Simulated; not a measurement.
# NbRu: how the settings move a relaxation, part 2 of 2

How sensitive is a relaxation of NbRu to its settings? A reference run comes first, then two runs with altered input.

Reference level DFT, r2SCAN, PAW with the program's default frozen-core files, scalar-relativistic; relaxation of cell and atoms. Earlier steps stand in the parts before.

**4. Variant: dr2_threshold 1.0e-11**

input.yaml

```yaml
crystal:
  lattice:
    - [3.184, 0.0, 0.0]
    - [0.0, 3.184, 0.0]
    - [0.0, 0.0, 3.184]
  atoms:
    - { symbol: Nb, position: [0.0, 0.0, 0.0] }
    - { symbol: Ru, position: [0.5, 0.5, 0.5] }
kpoints:
  mp_grid: { grid: [10, 10, 10] }
scf:
  occupations: { method: fermi_dirac, width: 0.1 }
  convergence: { dr2_threshold: 1.0e-11 }
hamiltonian:
  xc: r2scan
  pseudopotentials: { kind: paw }
relax:
  f_tol: 0.002
  max_steps: 80
  cell: {}
output:
  forces: true
  stress: true
```

Command:

```bash
$ dft run input.yaml --threads 1 --pin off --max-ram 3072MiB --backend cpu --events-out ev --progress --plain --runs-dir out
```

What it wrote:

```text
Engine: dft
Pseudopotentials: kind: paw
Pseudopotential: Nb, paw, valence charge 13, recommended cutoff 500 eV (meta_gga), Nb.paw
Pseudopotential: Ru, paw, valence charge 16, recommended cutoff 500 eV (meta_gga), Ru.paw
Functional definition: r2SCAN
  parameter k0 = 0.174
  parameter k1 = 0.065
  parameter a1 = 4.9479
  exchange = r2scan_x(k0 = k0, k1 = k1, a1 = a1)
  correlation = r2scan_c
Crystal: 2 atoms, lattice volume = 32.279 Å³
Basis set: ecut = 500 eV, 799 PW (Γ), exchange–correlation on 96×96×96 points (64 copies of the dense FFT grid, shifted against one another)
Bands: 19, of which v1, the nominal top of the filled ones, is band 15 counted from 1 (14 counted from 0)
Symmetry: 48 space group operations
Space group: Pm-3m (ITA 221), of the structure as read, at distance tolerance 3.2e-5 Å
k-points: 56 of 1000
Non-local potential: Nb, projectors of the file, l = 0: 3, l = 1: 2, l = 2: 2, l = 3: 1
Non-local potential: Ru, projectors of the file, l = 0: 3, l = 1: 2, l = 2: 2, l = 3: 1
PAW form: soft (Blöchl's): semilocal exchange-correlation on the pseudo side does not see the compensation charge
PAW frozen core: Nb, regenerated for the run's functional (the file was generated under x = pbe(κ = 0.804, μ = 0.2195149727645171), c = pbe(β = 0.06672455060314922))
PAW frozen core: Ru, regenerated for the run's functional (the file was generated under x = pbe(κ = 0.804, μ = 0.2195149727645171), c = pbe(β = 0.06672455060314922))
PAW one-centre angular grid: Nb, 590 points (default); XC on 160 Gauss nodes
PAW one-centre angular grid: Ru, 590 points (default); XC on 160 Gauss nodes
Initial density: superposition of atomic densities (neutral atoms: chi_scale 0, normalization atom), corrected by the library's trained network
Initial wavefunctions: pseudopotential atomic-orbital guess
Functional: x = r2scan, c = r2scan; τ floored in thin density (d = 2e-4 eV/Å³)
SCF iter   1: F=—  HF=-10454.789641 eV  |F-HF|=—  |Δ(HF+E_count)|=         —  Δρ=1.66e-2  dr2=1.62e-1  dr2_τ=2.92e-2  ethr=1.77e-3  ⟨swp⟩=4.8  Hψ=4466  notcnv=0
preconditioner: auto → none  [metal: Δε(μ)=0.008 eV  Ē_g=5.289 eV  σ=0.100 eV  W_gap=0.02  n_scr=6 (ndim 8)  ℏωp=23.6 eV  f_vac=0.000  D(μ)=2.97/eV (n_scr^D=32)  sad-step TF]
SCF iter   2: F=—  HF=-10454.781786 eV  |F-HF|=—  |Δ(HF+E_count)|=   7.85e-3  Δρ=1.48e-2  dr2=8.07e-2  dr2_τ=2.13e-2  ethr=5.60e-4  ⟨swp⟩=2.0  Hψ=1644  notcnv=0
SCF iter   3: F=—  HF=-10454.776315 eV  |F-HF|=—  |Δ(HF+E_count)|=   5.47e-3  Δρ=4.58e-3  dr2=6.44e-3  dr2_τ=5.33e-4  ethr=2.78e-4  ⟨swp⟩=2.2  Hψ=1356  notcnv=0
SCF iter   4: F=—  HF=-10454.776276 eV  |F-HF|=—  |Δ(HF+E_count)|=   3.85e-5  Δρ=1.79e-3  dr2=2.34e-4  dr2_τ=3.92e-5  ethr=2.22e-5  ⟨swp⟩=1.1  Hψ=1085  notcnv=0
SCF iter   5: F=—  HF=-10454.776482 eV  |F-HF|=—  |Δ(HF+E_count)|=   2.05e-4  Δρ=2.95e-4  dr2=7.41e-6  dr2_τ=7.74e-7  ethr=8.08e-7  ⟨swp⟩=2.9  Hψ=1965  notcnv=0
SCF iter   6: F=—  HF=-10454.776491 eV  |F-HF|=—  |Δ(HF+E_count)|=   9.76e-6  Δρ=3.45e-5  dr2=1.41e-7  dr2_τ=7.73e-8  ethr=2.56e-8  ⟨swp⟩=2.2  Hψ=1810  notcnv=0
SCF iter   7: F=—  HF=-10454.776490 eV  |F-HF|=—  |Δ(HF+E_count)|=   1.43e-6  Δρ=5.80e-6  dr2=4.39e-9  dr2_τ=4.01e-10  ethr=4.86e-10  ⟨swp⟩=2.4  Hψ=1954  notcnv=0
SCF iter   8: F=—  HF=-10454.776490 eV  |F-HF|=—  |Δ(HF+E_count)|=   2.22e-9  Δρ=1.24e-6  dr2=7.00e-10  dr2_τ=3.49e-11  ethr=1.51e-11  ⟨swp⟩=2.4  Hψ=1848  notcnv=0
SCF iter   9: F=-10454.776490 eV  HF=-10454.776490 eV  |F-HF|=9.09e-12  |Δ(HF+E_count)|=  2.55e-11  Δρ=1.14e-7  dr2=6.91e-12  dr2_τ=6.04e-13  ethr=1.00e-12  ⟨swp⟩=4.9  Hψ=5116  notcnv=0
SCF 1 converged in 9 iterations: F = -10454.776490 eV  dr2 = 6.91e-12
relax step   1: F+E_penalty+E_count = -10454.77648993 eV  Δ(F+E_penalty+E_count) = +0.000e0 eV  max|allowed force component| = 3.990e-29 eV/Å  Δτ_max = 0.0000 Å  P = -5.259 GPa  Ω = 32.279 Å³  (9 SCF iters, accepted)
Crystal: 2 atoms, lattice volume = 30.045 Å³
Basis set: ecut = 500 eV, 751 PW (Γ), exchange–correlation on 96×96×96 points (64 copies of the dense FFT grid, shifted against one another)
Initial density: handed on by an earlier stage of this run
Initial wavefunctions: those handed on with the density
iter 1 solved again at ethr=4.56e-4 eV; its pass at ethr=3.10e-3 eV (dr2=1.32e-1 eV) is discarded
SCF iter   1: F=—  HF=-10454.515830 eV  |F-HF|=—  |Δ(HF+E_count)|=         —  Δρ=1.58e-2  dr2=1.32e-1  dr2_τ=1.90e-1  ethr=4.56e-4  ⟨swp⟩=1.0  Hψ=5790  notcnv=0
preconditioner: auto → none  [metal: Δε(μ)=0.049 eV  Ē_g=5.668 eV  σ=0.100 eV  W_gap=0.12  n_scr=6 (ndim 8)  ℏωp=24.4 eV  f_vac=0.000  D(μ)=2.72/eV (n_scr^D=32)]
SCF iter   2: F=—  HF=-10454.887373 eV  |F-HF|=—  |Δ(HF+E_count)|=   3.72e-1  Δρ=5.29e-2  dr2=1.48e0  dr2_τ=1.21e-1  ethr=4.56e-4  ⟨swp⟩=2.1  Hψ=2099  notcnv=0  recentre
SCF iter   3: F=—  HF=-10454.727119 eV  |F-HF|=—  |Δ(HF+E_count)|=   1.60e-1  Δρ=2.80e-3  dr2=1.32e-3  dr2_τ=2.08e-4  ethr=4.56e-4  ⟨swp⟩=2.2  Hψ=2055  notcnv=0
SCF iter   4: F=—  HF=-10454.728807 eV  |F-HF|=—  |Δ(HF+E_count)|=   1.69e-3  Δρ=3.99e-3  dr2=8.51e-3  dr2_τ=6.17e-4  ethr=4.56e-6  ⟨swp⟩=2.0  Hψ=1929  notcnv=0
SCF iter   5: F=—  HF=-10454.728283 eV  |F-HF|=—  |Δ(HF+E_count)|=   5.24e-4  Δρ=9.29e-4  dr2=3.71e-4  dr2_τ=2.25e-5  ethr=4.56e-6  ⟨swp⟩=2.1  Hψ=1423  notcnv=0
SCF iter   6: F=—  HF=-10454.728308 eV  |F-HF|=—  |Δ(HF+E_count)|=   2.50e-5  Δρ=3.67e-4  dr2=5.92e-5  dr2_τ=4.07e-6  ethr=1.28e-6  ⟨swp⟩=1.0  Hψ=1064  notcnv=0
SCF iter   7: F=—  HF=-10454.728311 eV  |F-HF|=—  |Δ(HF+E_count)|=   2.89e-6  Δρ=1.13e-4  dr2=4.01e-6  dr2_τ=3.11e-7  ethr=2.04e-7  ⟨swp⟩=1.0  Hψ=1064  notcnv=0
SCF iter   8: F=—  HF=-10454.728313 eV  |F-HF|=—  |Δ(HF+E_count)|=   2.52e-6  Δρ=7.57e-6  dr2=7.48e-9  dr2_τ=1.02e-9  ethr=1.38e-8  ⟨swp⟩=2.2  Hψ=1500  notcnv=0
SCF iter   9: F=—  HF=-10454.728312 eV  |F-HF|=—  |Δ(HF+E_count)|=   1.07e-6  Δρ=6.11e-6  dr2=1.17e-8  dr2_τ=8.29e-10  ethr=2.58e-11  ⟨swp⟩=2.0  Hψ=1893  notcnv=0
SCF iter  10: F=—  HF=-10454.728312 eV  |F-HF|=—  |Δ(HF+E_count)|=   1.88e-9  Δρ=2.98e-7  dr2=1.26e-11  dr2_τ=4.43e-12  ethr=2.58e-11  ⟨swp⟩=2.1  Hψ=1510  notcnv=0
SCF iter  11: F=-10454.728312 eV  HF=-10454.728312 eV  |F-HF|=3.64e-12  |Δ(HF+E_count)|=  1.27e-11  Δρ=2.87e-8  dr2=5.87e-14  dr2_τ=7.29e-14  ethr=1.00e-12  ⟨swp⟩=5.0  Hψ=4553  notcnv=0
SCF 2 converged in 11 iterations: F = -10454.728312 eV  dr2 = 5.87e-14
relax step   2: F+E_penalty+E_count = -10454.72831234 eV  Δ(F+E_penalty+E_count) = +4.818e-2 eV  max|allowed force component| = 1.906e-30 eV/Å  Δτ_max = 0.0000 Å  P = +13.552 GPa  Ω = 30.045 Å³  energy of the carried Pulay correction = +1.543e-3 eV  (11 SCF iters, rejected (line search))
Crystal: 2 atoms, lattice volume = 31.622 Å³
iter 1 solved again at ethr=3.60e-4 eV; its pass at ethr=3.10e-3 eV (dr2=1.04e-1 eV) is discarded
SCF iter   1: F=—  HF=-10454.655009 eV  |F-HF|=—  |Δ(HF+E_count)|=         —  Δρ=1.37e-2  dr2=1.04e-1  dr2_τ=1.01e-1  ethr=3.60e-4  ⟨swp⟩=1.0  Hψ=5670  notcnv=0
preconditioner: auto → none  [metal: Δε(μ)=0.009 eV  Ē_g=5.335 eV  σ=0.100 eV  W_gap=0.02  n_scr=6 (ndim 8)  ℏωp=23.8 eV  f_vac=0.000  D(μ)=2.95/eV (n_scr^D=32)]
SCF iter   2: F=—  HF=-10454.935334 eV  |F-HF|=—  |Δ(HF+E_count)|=   2.80e-1  Δρ=5.10e-2  dr2=1.49e0  dr2_τ=1.15e-1  ethr=3.60e-4  ⟨swp⟩=2.0  Hψ=2076  notcnv=0  recentre
SCF iter   3: F=—  HF=-10454.788443 eV  |F-HF|=—  |Δ(HF+E_count)|=   1.47e-1  Δρ=2.87e-3  dr2=2.25e-3  dr2_τ=2.73e-4  ethr=3.60e-4  ⟨swp⟩=2.1  Hψ=2049  notcnv=0
SCF iter   4: F=—  HF=-10454.788578 eV  |F-HF|=—  |Δ(HF+E_count)|=   1.35e-4  Δρ=1.06e-3  dr2=1.25e-4  dr2_τ=5.54e-5  ethr=7.75e-6  ⟨swp⟩=2.2  Hψ=1682  notcnv=0
SCF iter   5: F=—  HF=-10454.788876 eV  |F-HF|=—  |Δ(HF+E_count)|=   2.98e-4  Δρ=1.27e-3  dr2=7.04e-4  dr2_τ=3.68e-5  ethr=4.32e-7  ⟨swp⟩=2.0  Hψ=1852  notcnv=0
SCF iter   6: F=—  HF=-10454.788797 eV  |F-HF|=—  |Δ(HF+E_count)|=   7.83e-5  Δρ=5.33e-4  dr2=1.23e-4  dr2_τ=5.58e-6  ethr=4.32e-7  ⟨swp⟩=2.3  Hψ=1626  notcnv=0
SCF iter   7: F=—  HF=-10454.788786 eV  |F-HF|=—  |Δ(HF+E_count)|=   1.15e-5  Δρ=2.18e-4  dr2=1.97e-5  dr2_τ=9.31e-7  ethr=4.23e-7  ⟨swp⟩=1.0  Hψ=1064  notcnv=0
SCF iter   8: F=—  HF=-10454.788784 eV  |F-HF|=—  |Δ(HF+E_count)|=   2.16e-6  Δρ=5.15e-5  dr2=1.10e-6  dr2_τ=5.67e-8  ethr=6.78e-8  ⟨swp⟩=1.0  Hψ=1073  notcnv=0
SCF iter   9: F=—  HF=-10454.788784 eV  |F-HF|=—  |Δ(HF+E_count)|=   6.88e-7  Δρ=4.43e-6  dr2=7.26e-9  dr2_τ=5.04e-10  ethr=3.81e-9  ⟨swp⟩=2.3  Hψ=1509  notcnv=0
SCF iter  10: F=—  HF=-10454.788784 eV  |F-HF|=—  |Δ(HF+E_count)|=  1.91e-10  Δρ=2.84e-7  dr2=2.10e-11  dr2_τ=3.77e-12  ethr=2.50e-11  ⟨swp⟩=2.3  Hψ=1683  notcnv=0
SCF iter  11: F=—  HF=-10454.788784 eV  |F-HF|=—  |Δ(HF+E_count)|=  7.28e-12  Δρ=5.06e-7  dr2=1.49e-10  dr2_τ=1.01e-11  ethr=1.00e-12  ⟨swp⟩=5.3  Hψ=4643  notcnv=0
SCF iter  12: F=-10454.788784 eV  HF=-10454.788784 eV  |F-HF|=1.82e-12  |Δ(HF+E_count)|=  7.28e-12  Δρ=2.85e-8  dr2=2.23e-13  dr2_τ=3.83e-14  ethr=1.00e-12  ⟨swp⟩=4.1  Hψ=4576  notcnv=0
SCF 3 converged in 12 iterations: F = -10454.788784 eV  dr2 = 2.23e-13
relax step   3: F+E_penalty+E_count = -10454.78878446 eV  Δ(F+E_penalty+E_count) = -1.229e-2 eV  max|allowed force component| = 1.026e-29 eV/Å  Δτ_max = 0.0000 Å  P = -0.430 GPa  Ω = 31.622 Å³  energy of the carried Pulay correction = +4.427e-4 eV  (12 SCF iters, accepted)
Crystal: 2 atoms, lattice volume = 31.567 Å³
iter 1 solved again at ethr=3.70e-7 eV; its pass at ethr=3.10e-3 eV (dr2=1.07e-4 eV) is discarded
SCF iter   1: F=—  HF=-10454.788750 eV  |F-HF|=—  |Δ(HF+E_count)|=         —  Δρ=4.38e-4  dr2=1.07e-4  dr2_τ=1.11e-4  ethr=3.70e-7  ⟨swp⟩=3.0  Hψ=5477  notcnv=0
preconditioner: auto → none  [metal: Δε(μ)=0.014 eV  Ē_g=5.360 eV  σ=0.100 eV  W_gap=0.03  n_scr=6 (ndim 8)  ℏωp=23.8 eV  f_vac=0.000  D(μ)=2.92/eV (n_scr^D=32)]
SCF iter   2: F=—  HF=-10454.789048 eV  |F-HF|=—  |Δ(HF+E_count)|=   2.98e-4  Δρ=1.65e-3  dr2=1.56e-3  dr2_τ=1.19e-4  ethr=3.70e-7  ⟨swp⟩=2.0  Hψ=1853  notcnv=0  recentre
SCF iter   3: F=—  HF=-10454.788897 eV  |F-HF|=—  |Δ(HF+E_count)|=   1.51e-4  Δρ=8.82e-5  dr2=2.27e-6  dr2_τ=1.96e-7  ethr=3.70e-7  ⟨swp⟩=2.1  Hψ=1503  notcnv=0
SCF iter   4: F=—  HF=-10454.788896 eV  |F-HF|=—  |Δ(HF+E_count)|=   1.05e-6  Δρ=6.60e-5  dr2=1.77e-6  dr2_τ=1.66e-7  ethr=7.83e-9  ⟨swp⟩=2.1  Hψ=1796  notcnv=0
SCF iter   5: F=—  HF=-10454.788896 eV  |F-HF|=—  |Δ(HF+E_count)|=   1.11e-7  Δρ=6.26e-5  dr2=1.83e-6  dr2_τ=6.71e-8  ethr=6.10e-9  ⟨swp⟩=1.0  Hψ=1064  notcnv=0
SCF iter   6: F=—  HF=-10454.788896 eV  |F-HF|=—  |Δ(HF+E_count)|=   1.41e-7  Δρ=3.06e-5  dr2=4.21e-7  dr2_τ=1.53e-8  ethr=6.10e-9  ⟨swp⟩=1.0  Hψ=1064  notcnv=0
SCF iter   7: F=—  HF=-10454.788896 eV  |F-HF|=—  |Δ(HF+E_count)|=   2.00e-8  Δρ=6.82e-6  dr2=2.10e-8  dr2_τ=7.46e-10  ethr=1.45e-9  ⟨swp⟩=1.0  Hψ=1067  notcnv=0
SCF iter   8: F=-10454.788896 eV  HF=-10454.788896 eV  |F-HF|=1.82e-12  |Δ(HF+E_count)|=  7.06e-10  Δρ=2.80e-7  dr2=6.99e-12  dr2_τ=5.53e-12  ethr=1.00e-12  ⟨swp⟩=5.4  Hψ=5975  notcnv=0
SCF 4 converged in 8 iterations: F = -10454.788896 eV  dr2 = 6.99e-12
relax step   4: F+E_penalty+E_count = -10454.78889603 eV  Δ(F+E_penalty+E_count) = -1.116e-4 eV  max|allowed force component| = 5.193e-30 eV/Å  Δτ_max = 0.0000 Å  P = -0.004 GPa  Ω = 31.567 Å³  energy of the carried Pulay correction = +4.800e-4 eV  (8 SCF iters, accepted)
Initial wavefunctions: pseudopotential atomic-orbital guess (no wavefunctions were taken with the density)
iter 1 solved again at ethr=4.88e-8 eV; its pass at ethr=3.10e-3 eV (dr2=1.41e-5 eV) is discarded
SCF iter   1: F=—  HF=-10454.788438 eV  |F-HF|=—  |Δ(HF+E_count)|=         —  Δρ=7.75e-5  dr2=2.27e-7  dr2_τ=2.45e-6  ethr=4.88e-8  ⟨swp⟩=3.0  Hψ=7695  notcnv=0
preconditioner: auto → none  [metal: Δε(μ)=0.014 eV  Ē_g=5.360 eV  σ=0.100 eV  W_gap=0.04  n_scr=6 (ndim 8)  ℏωp=23.8 eV  f_vac=0.000  D(μ)=2.92/eV (n_scr^D=32)]
SCF iter   2: F=—  HF=-10454.788436 eV  |F-HF|=—  |Δ(HF+E_count)|=   2.09e-6  Δρ=3.97e-5  dr2=1.31e-7  dr2_τ=6.83e-8  ethr=7.81e-10  ⟨swp⟩=2.8  Hψ=1945  notcnv=0
SCF iter   3: F=—  HF=-10454.788436 eV  |F-HF|=—  |Δ(HF+E_count)|=   2.41e-7  Δρ=5.83e-5  dr2=1.85e-6  dr2_τ=1.38e-7  ethr=4.50e-10  ⟨swp⟩=2.7  Hψ=1997  notcnv=0  recentre
SCF iter   4: F=—  HF=-10454.788436 eV  |F-HF|=—  |Δ(HF+E_count)|=   1.68e-7  Δρ=3.28e-6  dr2=1.02e-9  dr2_τ=6.57e-10  ethr=4.50e-10  ⟨swp⟩=2.3  Hψ=1748  notcnv=0
SCF iter   5: F=—  HF=-10454.788436 eV  |F-HF|=—  |Δ(HF+E_count)|=   1.18e-9  Δρ=9.05e-7  dr2=4.25e-11  dr2_τ=5.67e-11  ethr=3.50e-12  ⟨swp⟩=2.2  Hψ=1872  notcnv=0
SCF iter   6: F=-10454.788436 eV  HF=-10454.788436 eV  |F-HF|=5.46e-12  |Δ(HF+E_count)|=  1.33e-10  Δρ=1.07e-7  dr2=1.39e-12  dr2_τ=1.24e-12  ethr=1.00e-12  ⟨swp⟩=5.6  Hψ=4787  notcnv=0
SCF 5 converged in 6 iterations: F = -10454.788436 eV  dr2 = 1.39e-12
relax step   5: F+E_penalty+E_count = -10454.78843587 eV  Δ(F+E_penalty+E_count) = +4.602e-4 eV  max|allowed force component| = 2.038e-30 eV/Å  Δτ_max = 0.0000 Å  P = -0.015 GPa  Ω = 31.567 Å³  stress off target by 1.50e-2 GPa  SCF on the basis re-selected at this cell (its energy is not comparable with the rows above)  (6 SCF iters)
basis re-selected at this cell: Δ(F+E_penalty+E_count) = +4.602e-4 eV, ΔP = -0.011 GPa vs the last step (what re-selecting the basis moved, of the pressure what is left beyond the Pulay correction that the steps carried, after the strain that the cell walked since its last selection, with what the two solves' SCF thresholds leave and, on support functions, any second-order correction that the steps lacked; it is no measure of the basis error at this ecutwfc). This SCF's stress stands 1.50e-2 GPa from its target on what of the cell is left free (relax.cell.stress_tol is 5.00e-2 GPa) and its largest allowed force component is 2.04e-30 eV/Å (relax.f_tol is 2.00e-3 eV/Å): within both
SCF converged after 6 iterations
Free energy (F): -10454.788436 eV
Harris-Foulkes:  -10454.788436 eV  (|F-HF|=5.46e-12)
Internal energy: -10454.694129 eV  (E = F + TS)
E sigma→0 (E₀):  -10454.741282 eV
Entropy (-TS):   -0.094307 eV (-47.154 meV/atom)
Fermi energy:    21.070840 eV
--- Per-component energies (eV) ---
  E_band       = -164.927494
  E_kinetic    = 908.766336
  E_local      = -2059.903186  (includes V_loc(G=0)·N_el)
  E_nonlocal   = 461.462817
  E_hartree    = 665.976480
  E_xc         = -354.296881
  E_vxc        = -504.133925  (∫ρ·V_xc dr)
  E_paw        = -6569.120931  (= ΣΔE_a)
  E_vpaw       = -336.763047  (= ΣTr[D̂ρ^β])
  E_aug_tail   = 0.000091  (compensation charges beyond the density's cutoff)
  E_vtau       = 33.690429  (kinetic-family band-sum trace: ∫τ·v_τ [+ j·A + Jᵃ·Aᵃ] dr)
  E_ewald      = -3507.075469
  E_core_change = -0.503386  (= ΣΔE_core)
  E_smearing   = -0.094307  (= −TS)
  E_closure    = 0.000000  (closes the sum)
  Σ components = -10454.788436   (vs F -10454.788436, Δ=0.00e0)
--- Forces (eV/Å), atoms counted from 1 ---
  atom   1  Nb    -0.00000000    -0.00000000    -0.00000000
  atom   2  Ru    -0.00000000    -0.00000000    -0.00000000
  max |Σ_I F_I| component: 4.34e-30 eV/Å
--- Stress (GPa, compression-positive) ---
       -0.015002      -0.000000       0.000000
       -0.000000      -0.015002      -0.000000
        0.000000      -0.000000      -0.015002
  P = ⅓ Tr σ = -0.0150 GPa (-0.150 kbar)
--- Relaxed structure (4 steps of the walk, 3 accepted, 1 SCFs on fresh bases) ---
  F+E_penalty+E_count = -10454.78843587 eV   max|allowed force component| = 2.038e-30 eV/Å   (the final SCF, on the basis selected at the relaxed cell)
  cell:  # Å, volume = 31.5669 Å³
    - [3.160415599293074, 2.407412430484045e-35, 1.3240768367662246e-34]
    - [-4.012354050806741e-35, 3.160415599293074, 3.209883240645393e-35]
    - [1.3240768367662246e-34, 3.209883240645393e-35, 3.160415599293074]
  atoms:
    - { symbol: Nb, position: [-7.335105026825884e-47, 1.1461101604415444e-48, 1.1461101604415444e-48] }
    - { symbol: Ru, position: [0.5, 0.5, 0.5] }
```

Run time: 7.9 s. Hardware: 1 thread of AMD EPYC 9R45 (Zen 5), shared host; peak memory 0.48 GiB.

Same state: the changed convergence setting leaves the energy within 0.5 meV/atom.

**5. All runs together**

What follows sums up all 2 parts.

```
                                          run     ending  energy change  pressure (GPa)  gap (eV)  force (eV/Å)  cycles   time
                                    reference  converged              0             0.0      0.00          0.00      38  7.5 s
1: mixing.algorithm anderson, mixing.beta 0.7  converged   0.0 meV/atom             0.0      0.00          0.00      34  6.6 s
                     2: dr2_threshold 1.0e-11  converged   0.0 meV/atom             0.0      0.00          0.00      46  7.9 s
```

Times don't compare one to one where runs were asked for different outputs or read a saved state (see the inputs); cycles may leave out searches for a lower state.

**Reading.** Of the converged runs whose energies compare with the reference's, none moves it noticeably.
